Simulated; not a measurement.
# GaGeSe3: a trial structure relaxed, part 2 of 4

Where does this trial cell of GaGeSe3 go when cell and atoms are let free?

DFT PBE+D3(BJ), scalar-relativistic, plane waves, PAW.

## 3. A loose first relaxation

input.yaml reads:

```yaml
crystal:
  lattice:
    - [3.86762001, 0.0, 0.0]
    - [-1.93381001, 3.34945718, 0.0]
    - [0.0, 0.0, 10.54664023]
  atoms:
    - { symbol: Ga, position: [0.33333333, 0.66666667, 0.5546861] }
    - { symbol: Ge, position: [0.0, 0.0, 0.0] }
    - { symbol: Se, position: [0.33333333, 0.66666667, 0.11363897] }
    - { symbol: Se, position: [0.66666667, 0.33333333, 0.69705992] }
    - { symbol: Se, position: [0.0, 0.0, 0.41231228] }
basis:
  ecutwfc: 420
kpoints:
  mp_grid: { grid: [6, 6, 2] }
hamiltonian:
  xc: pbe
  dispersion: d3bj
scf:
  occupations: { method: gaussian, width: 0.1 }
  lower_state_search: "off"
output:
  forces: true
  stress: true
  eigenvalues: true
relax:
  adjacent_minimum: "off"
  f_tol: 0.04
  max_steps: 70
  cell: { stress_tol: 0.4 }
```

The run is started by

```bash
$ dft run input.yaml --threads 1 --pin off --max-ram 2560MiB --backend cpu --events-out ev --progress --plain --runs-dir out
```

The program printed:

```text
Warning: RAYON_NUM_THREADS=1 ignored (pool sized by the plan → 1); use --threads N
Engine: dft, aarch64-unknown-linux-gnu
Pseudopotentials: kind: paw
Pseudopotential: Ga, paw, valence charge 13, recommended cutoff 420 eV (normal), Ga.paw
Pseudopotential: Ge, paw, valence charge 14, recommended cutoff 420 eV (normal), Ge.paw
Pseudopotential: Se, paw, valence charge 16, recommended cutoff 420 eV (normal), Se.paw
Functional definition: PBE
  parameter kappa = 0.804
  parameter beta = 0.06672455060314922
  exchange = pbe_x(kappa = kappa, mu = beta*pi^2/3)
  correlation = pbe_c(beta = beta)
Crystal: 5 atoms, lattice volume = 136.626 Å³
Basis set: ecut = 420 eV, 2687 PW (Γ), exchange–correlation on 54×54×144 points (8 copies of the dense FFT grid, shifted against one another)
Bands: 45, of which v1, the nominal top of the filled ones, is band 38 counted from 1 (37 counted from 0)
Symmetry: 6 space group operations
Space group: P3m1 (ITA 156), of the structure as read, at distance tolerance 5.2e-5 Å
k-points: 14 of 72 (time reversal used)
Non-local potential: Ga, projectors of the file, l = 0: 2, l = 1: 2, l = 2: 3, l = 3: 1
Non-local potential: Ge, projectors of the file, l = 0: 2, l = 1: 2, l = 2: 3, l = 3: 1
Non-local potential: Se, projectors of the file, l = 0: 2, l = 1: 2, l = 2: 3, l = 3: 1
PAW form: soft (Blöchl's): semilocal exchange-correlation on the pseudo side does not see the compensation charge
PAW one-centre angular grid: Ga, 590 points (default); XC on 64 Gauss nodes
PAW one-centre angular grid: Ge, 590 points (default); XC on 64 Gauss nodes
PAW one-centre angular grid: Se, 590 points (default); XC on 64 Gauss nodes
Initial density: superposition of atomic densities (neutral atoms: chi_scale 0, normalization atom), corrected by the library's trained network
Initial wavefunctions: pseudopotential atomic-orbital guess
Functional: x = pbe(κ = 0.804, μ = 0.2195149727645171), c = pbe(β = 0.06672455060314922)
SCF iter   1: F=—  HF=-24487.455952 eV  |F-HF|=—  |Δ(HF+E_count)|=         —  Δρ=4.38e-3  dr2=8.88e-2  ethr=1.77e-3  ⟨swp⟩=6.4  Hψ=2314  notcnv=0
preconditioner: auto → LDOS  [metal: Δε(μ)=0.005 eV  Ē_g=11.804 eV  σ=0.100 eV  W_gap=0.03  n_scr=38 (ndim 8)  ℏωp=18.8 eV  f_vac=0.099  D(μ)=5.09/eV (n_scr^D=50)  β→1.0]
SCF iter   2: F=—  HF=-24487.445631 eV  |F-HF|=—  |Δ(HF+E_count)|=   1.03e-2  Δρ=1.89e-3  dr2=1.11e-2  ethr=1.18e-4  ⟨swp⟩=2.0  Hψ=911  notcnv=0  defer=18
SCF iter   3: F=—  HF=-24487.444527 eV  |F-HF|=—  |Δ(HF+E_count)|=   1.10e-3  Δρ=9.00e-4  dr2=2.26e-3  ethr=1.48e-5  ⟨swp⟩=2.0  Hψ=1144  notcnv=0  defer=18
SCF iter   4: F=—  HF=-24487.443928 eV  |F-HF|=—  |Δ(HF+E_count)|=   5.99e-4  Δρ=3.25e-4  dr2=2.09e-4  ethr=3.01e-6  ⟨swp⟩=2.0  Hψ=892  notcnv=0  defer=18
SCF iter   5: F=—  HF=-24487.443890 eV  |F-HF|=—  |Δ(HF+E_count)|=   3.89e-5  Δρ=1.25e-4  dr2=6.19e-5  ethr=2.79e-7  ⟨swp⟩=2.0  Hψ=823  notcnv=0  defer=18
SCF iter   6: F=—  HF=-24487.443875 eV  |F-HF|=—  |Δ(HF+E_count)|=   1.45e-5  Δρ=5.51e-5  dr2=1.63e-5  ethr=8.26e-8  ⟨swp⟩=2.0  Hψ=744  notcnv=0  defer=18
SCF iter   7: F=—  HF=-24487.443874 eV  |F-HF|=—  |Δ(HF+E_count)|=   1.51e-6  Δρ=1.49e-5  dr2=6.72e-7  ethr=2.17e-8  ⟨swp⟩=2.0  Hψ=615  notcnv=0  defer=18
SCF iter   8: F=-24487.443873 eV  HF=-24487.443873 eV  |F-HF|=7.00e-8  |Δ(HF+E_count)|=   8.64e-8  Δρ=4.70e-6  dr2=8.51e-8  ethr=1.33e-10  ⟨swp⟩=8.5  Hψ=2687  notcnv=0
SCF 1 converged in 8 iterations: F = -24487.443873 eV  dr2 = 8.51e-8
relax step   1: F+E_penalty+E_count = -24487.44387340 eV  Δ(F+E_penalty+E_count) = +0.000e0 eV  max|allowed force component| = 1.435e0 eV/Å  Δτ_max = 0.0000 Å  P = -4.255 GPa  Ω = 136.626 Å³  (8 SCF iters, dr2 threshold 1.00e-7 eV, accepted)
Crystal: 5 atoms, lattice volume = 124.026 Å³
Basis set: ecut = 420 eV, 2471 PW (Γ), exchange–correlation on 54×54×144 points (8 copies of the dense FFT grid, shifted against one another)
Initial density: handed on by an earlier stage of this run
Initial wavefunctions: those handed on with the density
iter 1 solved again at ethr=9.09e-4 eV; its pass at ethr=3.10e-3 eV (dr2=6.82e-1 eV) is discarded
SCF iter   1: F=—  HF=-24488.022026 eV  |F-HF|=—  |Δ(HF+E_count)|=         —  Δρ=1.12e-2  dr2=6.85e-1  ethr=9.09e-4  ⟨swp⟩=1.0  Hψ=2820  notcnv=0
preconditioner: auto → LDOS  [metal: Δε(μ)=0.041 eV  Ē_g=12.054 eV  σ=0.100 eV  W_gap=0.23  n_scr=38 (ndim 8)  ℏωp=19.7 eV  f_vac=0.040  D(μ)=4.57/eV (n_scr^D=38)  β→1.0]
SCF iter   2: F=—  HF=-24487.962489 eV  |F-HF|=—  |Δ(HF+E_count)|=   5.95e-2  Δρ=5.66e-3  dr2=8.81e-2  ethr=9.09e-4  ⟨swp⟩=2.6  Hψ=883  notcnv=0
SCF iter   3: F=—  HF=-24487.953892 eV  |F-HF|=—  |Δ(HF+E_count)|=   8.60e-3  Δρ=2.82e-3  dr2=4.67e-2  ethr=1.17e-4  ⟨swp⟩=2.0  Hψ=1296  notcnv=0  defer=20
SCF iter   4: F=—  HF=-24487.947005 eV  |F-HF|=—  |Δ(HF+E_count)|=   6.89e-3  Δρ=7.00e-4  dr2=9.02e-4  ethr=6.23e-5  ⟨swp⟩=2.0  Hψ=828  notcnv=0  defer=20
SCF iter   5: F=—  HF=-24487.946929 eV  |F-HF|=—  |Δ(HF+E_count)|=   7.61e-5  Δρ=2.32e-4  dr2=1.04e-4  ethr=1.20e-6  ⟨swp⟩=2.0  Hψ=842  notcnv=0  defer=20
SCF iter   6: F=—  HF=-24487.946895 eV  |F-HF|=—  |Δ(HF+E_count)|=   3.39e-5  Δρ=1.04e-4  dr2=2.42e-5  ethr=1.39e-7  ⟨swp⟩=2.1  Hψ=851  notcnv=0  defer=20
SCF iter   7: F=—  HF=-24487.946891 eV  |F-HF|=—  |Δ(HF+E_count)|=   3.47e-6  Δρ=4.15e-5  dr2=5.64e-6  ethr=3.23e-8  ⟨swp⟩=2.0  Hψ=697  notcnv=0  defer=20
SCF iter   8: F=—  HF=-24487.946891 eV  |F-HF|=—  |Δ(HF+E_count)|=   1.13e-7  Δρ=1.22e-5  dr2=7.05e-7  ethr=7.52e-9  ⟨swp⟩=2.1  Hψ=722  notcnv=0  defer=20
SCF iter   9: F=-24487.946891 eV  HF=-24487.946891 eV  |F-HF|=9.97e-8  |Δ(HF+E_count)|=   7.75e-8  Δρ=5.88e-6  dr2=1.09e-7  ethr=6.67e-10  ⟨swp⟩=8.5  Hψ=2697  notcnv=0
SCF 2 converged in 9 iterations: F = -24487.946891 eV  dr2 = 1.09e-7
relax step   2: F+E_penalty+E_count = -24487.94689112 eV  Δ(F+E_penalty+E_count) = -5.030e-1 eV  max|allowed force component| = 6.331e-1 eV/Å  Δτ_max = 0.1944 Å  P = -3.703 GPa  Ω = 124.026 Å³  energy of the carried Pulay correction = +1.545e-3 eV  (9 SCF iters, dr2 threshold 5.00e-7 eV, accepted)
Crystal: 5 atoms, lattice volume = 114.367 Å³
Basis set: ecut = 420 eV, 2217 PW (Γ), exchange–correlation on 54×54×144 points (8 copies of the dense FFT grid, shifted against one another)
iter 1 solved again at ethr=8.28e-4 eV; its pass at ethr=3.10e-3 eV (dr2=6.21e-1 eV) is discarded
SCF iter   1: F=—  HF=-24488.264311 eV  |F-HF|=—  |Δ(HF+E_count)|=         —  Δρ=1.43e-2  dr2=6.24e-1  ethr=8.28e-4  ⟨swp⟩=1.0  Hψ=2806  notcnv=0
preconditioner: auto → LDOS  [insulator: Δε(μ)=0.144 eV  Ē_g=12.358 eV  σ=0.100 eV  W_gap=0.54  n_scr=38 (ndim 8)  ℏωp=20.5 eV  f_vac=0.028  D(μ)=2.50/eV (n_scr^D=6)  ε∞_Penn≈3.8  β→1.0]
SCF iter   2: F=—  HF=-24488.209982 eV  |F-HF|=—  |Δ(HF+E_count)|=   5.43e-2  Δρ=6.00e-3  dr2=1.18e-1  ethr=8.28e-4  ⟨swp⟩=3.0  Hψ=980  notcnv=0
SCF iter   3: F=—  HF=-24488.187758 eV  |F-HF|=—  |Δ(HF+E_count)|=   2.22e-2  Δρ=1.55e-3  dr2=1.33e-2  ethr=1.57e-4  ⟨swp⟩=2.0  Hψ=1013  notcnv=0  defer=37
SCF iter   4: F=—  HF=-24488.185468 eV  |F-HF|=—  |Δ(HF+E_count)|=   2.29e-3  Δρ=3.65e-4  dr2=5.87e-4  ethr=1.78e-5  ⟨swp⟩=2.0  Hψ=708  notcnv=0  defer=37
SCF iter   5: F=—  HF=-24488.185434 eV  |F-HF|=—  |Δ(HF+E_count)|=   3.41e-5  Δρ=1.18e-4  dr2=1.84e-5  ethr=7.83e-7  ⟨swp⟩=2.0  Hψ=824  notcnv=0  defer=37
SCF iter   6: F=—  HF=-24488.185425 eV  |F-HF|=—  |Δ(HF+E_count)|=   9.06e-6  Δρ=3.75e-5  dr2=2.89e-6  ethr=2.45e-8  ⟨swp⟩=2.0  Hψ=1045  notcnv=0  defer=37
SCF iter   7: F=-24488.185425 eV  HF=-24488.185425 eV  |F-HF|=2.53e-7  |Δ(HF+E_count)|=   2.45e-7  Δρ=1.68e-5  dr2=3.78e-7  ethr=6.67e-10  ⟨swp⟩=8.6  Hψ=2678  notcnv=0
WARN: dispersion: an atom stands within reach of a switch of its C6 between two reference coordination numbers of its element: through that C6 alone, e_disp changes by 0.025 eV or more while the distances to its neighbours run over a stretch of 0.05 Å that contains this geometry (sites counted from 0 in the run's list of atoms or, in a supercell that it derives, in that cell's: here a list of 5) — site 1 (Ge): coordination number 3.514 (about 3.27 to 3.76 with every neighbour 0.05 Å farther or nearer), switch near 3.408 between the references 3.897 (weight 0.70) and 2.919 (weight 0.30), e_disp changing by some 0.04 eV. This is how the published method behaves, and the energy and the forces stay consistent. Where you compare this geometry's total energy with another's, compare their components.e_disp too, and, where the geometries are yours to choose, keep both on one side of the switch, which a site's coordination number tells: a relaxation that ends in reach of it can search the other side under relax.adjacent_minimum: search, except where no move that the cell, the constraints and the symmetry allow carries the atom there
SCF 3 converged in 7 iterations: F = -24488.185425 eV  dr2 = 3.78e-7
relax step   3: F+E_penalty+E_count = -24488.18542466 eV  Δ(F+E_penalty+E_count) = -2.385e-1 eV  max|allowed force component| = 4.388e-1 eV/Å  Δτ_max = 0.1948 Å  P = -1.193 GPa  Ω = 114.367 Å³  energy of the carried Pulay correction = +2.835e-3 eV  (7 SCF iters, dr2 threshold 5.00e-7 eV, accepted)
[... from here on, the SCF cycles and remarks between the steps are left out ...]
relax step   4: F+E_penalty+E_count = -24488.41214516 eV  Δ(F+E_penalty+E_count) = -2.267e-1 eV  max|allowed force component| = 6.065e-1 eV/Å  Δτ_max = 0.1951 Å  P = -0.109 GPa  Ω = 109.708 Å³  energy of the carried Pulay correction = +3.494e-3 eV  (9 SCF iters, dr2 threshold 5.00e-7 eV, accepted)
relax step   5: F+E_penalty+E_count = -24488.39199894 eV  Δ(F+E_penalty+E_count) = +2.015e-2 eV  max|allowed force component| = 1.512e0 eV/Å  Δτ_max = 0.1955 Å  P = +3.029 GPa  Ω = 105.249 Å³  energy of the carried Pulay correction = +4.148e-3 eV  (8 SCF iters, dr2 threshold 5.00e-7 eV, rejected (line search))
relax step   6: F+E_penalty+E_count = -24488.53486669 eV  Δ(F+E_penalty+E_count) = -1.227e-1 eV  max|allowed force component| = 7.304e-1 eV/Å  Δτ_max = 0.0841 Å  P = +0.439 GPa  Ω = 108.519 Å³  energy of the carried Pulay correction = +3.666e-3 eV  (9 SCF iters, accepted)
relax step   7: F+E_penalty+E_count = -24488.57899817 eV  Δ(F+E_penalty+E_count) = -4.413e-2 eV  max|allowed force component| = 4.682e-1 eV/Å  Δτ_max = 0.0963 Å  P = +1.512 GPa  Ω = 107.623 Å³  energy of the carried Pulay correction = +3.797e-3 eV  (7 SCF iters, dr2 threshold 5.00e-7 eV, accepted)
relax step   8: F+E_penalty+E_count = -24488.59873629 eV  Δ(F+E_penalty+E_count) = -1.974e-2 eV  max|allowed force component| = 1.459e-1 eV/Å  Δτ_max = 0.0511 Å  P = +0.155 GPa  Ω = 108.637 Å³  energy of the carried Pulay correction = +3.649e-3 eV  (6 SCF iters, dr2 threshold 5.00e-7 eV, accepted)
relax step   9: F+E_penalty+E_count = -24488.59974210 eV  Δ(F+E_penalty+E_count) = -1.006e-3 eV  max|allowed force component| = 1.096e-1 eV/Å  Δτ_max = 0.0234 Å  P = +0.174 GPa  Ω = 107.982 Å³  energy of the carried Pulay correction = +3.744e-3 eV  (5 SCF iters, dr2 threshold 5.00e-7 eV, accepted)
relax step  10: F+E_penalty+E_count = -24488.60035368 eV  Δ(F+E_penalty+E_count) = -6.116e-4 eV  max|allowed force component| = 1.025e-1 eV/Å  Δτ_max = 0.0104 Å  P = -0.085 GPa  Ω = 108.372 Å³  energy of the carried Pulay correction = +3.687e-3 eV  (6 SCF iters, dr2 threshold 5.00e-7 eV, accepted)
relax step  11: F+E_penalty+E_count = -24488.60091499 eV  Δ(F+E_penalty+E_count) = -5.613e-4 eV  max|allowed force component| = 1.275e-2 eV/Å  Δτ_max = 0.0094 Å  P = +0.022 GPa  Ω = 108.187 Å³  energy of the carried Pulay correction = +3.714e-3 eV  (5 SCF iters, dr2 threshold 5.00e-7 eV, accepted)
Basis set: ecut = 420 eV, 2119 PW (Γ), exchange–correlation on 50×50×128 points (8 copies of the dense FFT grid, shifted against one another)
Initial wavefunctions: pseudopotential atomic-orbital guess (no wavefunctions were taken with the density)
iter 1 solved again at ethr=5.14e-8 eV; its pass at ethr=3.10e-3 eV (dr2=3.85e-5 eV) is discarded
SCF iter   1: F=—  HF=-24488.597556 eV  |F-HF|=—  |Δ(HF+E_count)|=         —  Δρ=1.71e-4  dr2=9.46e-6  ethr=5.14e-8  ⟨swp⟩=3.0  Hψ=3875  notcnv=0
preconditioner: auto → LDOS  [insulator: Δε(μ)=0.345 eV  Ē_g=12.597 eV  σ=0.100 eV  W_gap=0.75  n_scr=36 (ndim 8)  ℏωp=21.1 eV  f_vac=0.035  D(μ)=1.50/eV (n_scr^D=4)  ε∞_Penn≈3.8  β→1.0]
SCF iter   2: F=—  HF=-24488.597531 eV  |F-HF|=—  |Δ(HF+E_count)|=   2.50e-5  Δρ=1.31e-4  dr2=9.45e-6  ethr=1.26e-8  ⟨swp⟩=2.9  Hψ=1177  notcnv=0
SCF iter   3: F=—  HF=-24488.597518 eV  |F-HF|=—  |Δ(HF+E_count)|=   1.29e-5  Δρ=5.87e-5  dr2=3.16e-6  ethr=1.26e-8  ⟨swp⟩=2.3  Hψ=1160  notcnv=0
SCF iter   4: F=—  HF=-24488.597515 eV  |F-HF|=—  |Δ(HF+E_count)|=   2.51e-6  Δρ=1.42e-5  dr2=1.44e-7  ethr=4.22e-9  ⟨swp⟩=2.0  Hψ=945  notcnv=0
SCF iter   5: F=—  HF=-24488.597515 eV  |F-HF|=—  |Δ(HF+E_count)|=   2.47e-7  Δρ=2.20e-6  dr2=4.69e-9  ethr=1.92e-10  ⟨swp⟩=2.0  Hψ=1156  notcnv=0
SCF iter   6: F=-24488.597515 eV  HF=-24488.597515 eV  |F-HF|=5.78e-10  |Δ(HF+E_count)|=   3.42e-9  Δρ=4.51e-7  dr2=5.56e-10  ethr=4.27e-12  ⟨swp⟩=4.0  Hψ=2262  notcnv=0
SCF 12 converged in 6 iterations: F = -24488.597515 eV  dr2 = 5.56e-10
relax step  12: F+E_penalty+E_count = -24488.59751503 eV  Δ(F+E_penalty+E_count) = +3.400e-3 eV  max|allowed force component| = 1.256e-2 eV/Å  Δτ_max = 0.0000 Å  P = +0.017 GPa  Ω = 108.187 Å³  stress off target by 3.73e-2 GPa  SCF on the basis re-selected at this cell (its energy is not comparable with the rows above)  (6 SCF iters)
basis re-selected at this cell: Δ(F+E_penalty+E_count) = +3.400e-3 eV, ΔP = -0.005 GPa vs the last step (what re-selecting the basis moved, of the pressure what is left beyond the Pulay correction that the steps carried, after the strain that the cell walked since its last selection, with what the two solves' SCF thresholds leave and, on support functions, any second-order correction that the steps lacked; it is no measure of the basis error at this ecutwfc). The dense FFT grid was sized anew with the basis: this SCF ran on 25×25×64 points, the steps before it on 27×27×72, so part of this shift can come from that change (see relax.cell in the input reference). This SCF's stress stands 3.73e-2 GPa from its target on what of the cell is left free (relax.cell.stress_tol is 4.00e-1 GPa) and its largest allowed force component is 1.26e-2 eV/Å (relax.f_tol is 4.00e-2 eV/Å): within both
SCF converged after 6 iterations
Free energy (F): -24488.597515 eV
Harris-Foulkes:  -24488.597515 eV  (|F-HF|=5.78e-10)
Internal energy: -24488.590025 eV  (E = F + TS)
E sigma→0 (E₀):  -24488.593770 eV
Entropy (-TS):   -0.007490 eV (-1.498 meV/atom)
Fermi energy:    9.255427 eV
--- Per-component energies (eV) ---
  E_band       = -1281.968903
  E_kinetic    = 582.054772
  E_local      = -11474.432604  (includes V_loc(G=0)·N_el)
  E_nonlocal   = -943.183982
  E_hartree    = 5519.369994
  E_xc         = -456.979753
  E_vxc        = -416.829846  (∫ρ·V_xc dr)
  E_paw        = -9743.346355  (= ΣΔE_a)
  E_vpaw       = -68.315131  (= ΣTr[D̂ρ^β])
  E_aug_tail   = -0.001550  (compensation charges beyond the density's cutoff)
  E_ewald      = -7970.288086
  E_disp       = -1.782460  (pairwise vdW)
  E_smearing   = -0.007490  (= −TS)
  E_closure    = 0.000000  (closes the sum)
  Σ components = -24488.597515   (vs F -24488.597515, Δ=0.00e0)
--- Forces (eV/Å), atoms counted from 1 ---
  atom   1  Ga     0.00000000     0.00000000     0.00319171
  atom   2  Ge    -0.00000000     0.00000000     0.00195918
  atom   3  Se     0.00000000    -0.00000000     0.00157336
  atom   4  Se    -0.00000000     0.00000000    -0.01256135
  atom   5  Se     0.00000000    -0.00000000     0.00583959
  max |Σ_I F_I| component: 2.50e-6 eV/Å
--- Stress (GPa, compression-positive) ---
        0.037266       0.000000       0.000000
        0.000000       0.037266      -0.000000
        0.000000      -0.000000      -0.023779
  P = ⅓ Tr σ = 0.0169 GPa (0.169 kbar)
--- Band table (eV; the first three rows and the last of 14) ---
  k-point 0: bands = ["-38.5493", "-38.5493", "-38.5273", "-38.5273", "-38.5195", "-38.4460", "-38.4460", "-38.4449", "-38.4449", "-38.4448", "-38.1204", "-38.1204", "-38.0982", "-38.0982", "-38.0899", "-15.7081", "-15.7081", "-15.7004", "-15.6939", "-15.6939", "-5.7197", "-5.7197", "-5.7124", "-5.6666", "-5.6538", "-5.6538", "-4.6244", "-4.0721", "1.7519", "3.8634", "7.8346", "7.8346", "8.1615", "8.1615", "8.3172", "8.4971", "8.4971", "8.7926", "11.2399", "11.8226", "12.2616", "12.2616", "13.8028", "14.3244", "14.3244"]
  k-point 1: bands = ["-38.5493", "-38.5493", "-38.5273", "-38.5273", "-38.5195", "-38.4460", "-38.4460", "-38.4449", "-38.4449", "-38.4448", "-38.1204", "-38.1204", "-38.0982", "-38.0982", "-38.0899", "-15.7081", "-15.7081", "-15.7004", "-15.6939", "-15.6939", "-5.7197", "-5.7197", "-5.7089", "-5.6538", "-5.6538", "-5.5805", "-4.9380", "-3.7857", "1.3361", "4.8148", "6.7825", "7.8304", "7.8304", "8.1968", "8.1968", "8.4616", "8.4616", "10.0848", "10.8384", "11.8528", "12.2295", "12.2295", "14.0551", "14.4534", "14.4534"]
  k-point 2: bands = ["-38.5493", "-38.5491", "-38.5274", "-38.5273", "-38.5194", "-38.4460", "-38.4459", "-38.4450", "-38.4448", "-38.4447", "-38.1203", "-38.1201", "-38.0983", "-38.0982", "-38.0897", "-15.7112", "-15.7068", "-15.6988", "-15.6944", "-15.6924", "-5.7955", "-5.7137", "-5.6844", "-5.6603", "-5.6495", "-5.3757", "-4.3705", "-3.8243", "1.7464", "3.7956", "5.9268", "6.3815", "7.0445", "7.0518", "7.9212", "8.4252", "8.5002", "9.7751", "10.9511", "12.4791", "12.7695", "13.1884", "13.9728", "15.0008", "15.3590"]
  k-point 13: bands = ["-38.5488", "-38.5487", "-38.5275", "-38.5275", "-38.5191", "-38.4460", "-38.4460", "-38.4446", "-38.4446", "-38.4443", "-38.1199", "-38.1198", "-38.0984", "-38.0984", "-38.0893", "-15.7157", "-15.7112", "-15.6926", "-15.6911", "-15.6906", "-5.8940", "-5.7804", "-5.6529", "-5.6514", "-5.6478", "-3.4901", "-3.4044", "-2.9385", "0.4089", "2.2828", "3.8239", "4.6859", "4.8994", "5.3757", "6.2684", "6.3891", "7.1238", "9.8992", "10.9064", "13.2312", "13.6144", "13.8017", "14.6365", "16.4627", "16.8246"]
--- Relaxed structure (11 steps of the walk, 10 accepted, 1 SCFs on fresh bases) ---
  F+E_penalty+E_count = -24488.59751503 eV   max|allowed force component| = 1.256e-2 eV/Å   (the final SCF, on the basis selected at the relaxed cell)
  cell:  # Å, volume = 108.1871 Å³
    - [3.713227851120387, 2.771514648000741e-9, 1.928319088630905e-33]
    - [-1.8566139279603955, 3.2157496477243988, -2.3001382002450874e-33]
    - [5.258346900304895e-33, -4.206677520243915e-33, 9.060278565048979]
  atoms:
    - { symbol: Ga, position: [0.3333333333333333, 0.6666666666666666, 0.5601475364030295] }
    - { symbol: Ge, position: [1.4802973709920953e-17, -5.181040782962698e-17, -0.05567886026196937] }
    - { symbol: Se, position: [0.3333333333333333, 0.6666666666666666, 0.10001270148275235] }
    - { symbol: Se, position: [0.6666666666666669, 0.3333333333333333, 0.7535949901345365] }
    - { symbol: Se, position: [1.4802973709920953e-17, -5.181040782962698e-17, 0.4196209022416511] }
```

Run time: 3.4 min. Hardware: 1 thread of Arm Neoverse N1, shared host; peak memory 0.41 GiB.

The steps of the relaxation:

```
step  E - E(step 1) (eV/cell)  largest force component (eV/Å)  pressure (GPa)  volume (Å³)
   1                   0.0000                          1.4346           -4.26       136.63
   2                  -0.5030                          0.6331           -3.70       124.03
   3                  -0.7416                          0.4389           -1.19       114.37
   4                  -0.9683                          0.6065           -0.11       109.71
   5                  -0.9481                          1.5120            3.03       105.25
   6                  -1.0910                          0.7304            0.44       108.52
   7                  -1.1351                          0.4682            1.51       107.62
   8                  -1.1549                          0.1459            0.15       108.64
   9                  -1.1559                          0.1096            0.17       107.98
  10                  -1.1565                          0.1025           -0.08       108.37
  11                  -1.1570                          0.0127            0.02       108.19
  12                  -1.1536                          0.0126            0.02       108.19
```

Step 1 is the start. Step 12 repeats the geometry before it on a plane-wave basis chosen anew for that cell, so its energy need not be comparable with the rows above. Step 5 was tried and not accepted.

|  | before | after | change |
| --- | --- | --- | --- |
| a (Å) | 3.868 | 3.713 | -4.0 % |
| b (Å) | 3.868 | 3.713 | -4.0 % |
| c (Å) | 10.547 | 9.060 | -14.1 % |
| volume (Å³/atom) | 27.33 | 21.64 | -20.8 % |
| shortest distance (Å) | 2.534 | 2.493 | -1.6 % |
| space group (0.01 Å) | P3m1 | P3m1 | same |

Forces and stress were held to the start's 6 operations: a distortion of lower symmetry was not tested.

(Continued in part 3 of 4.)
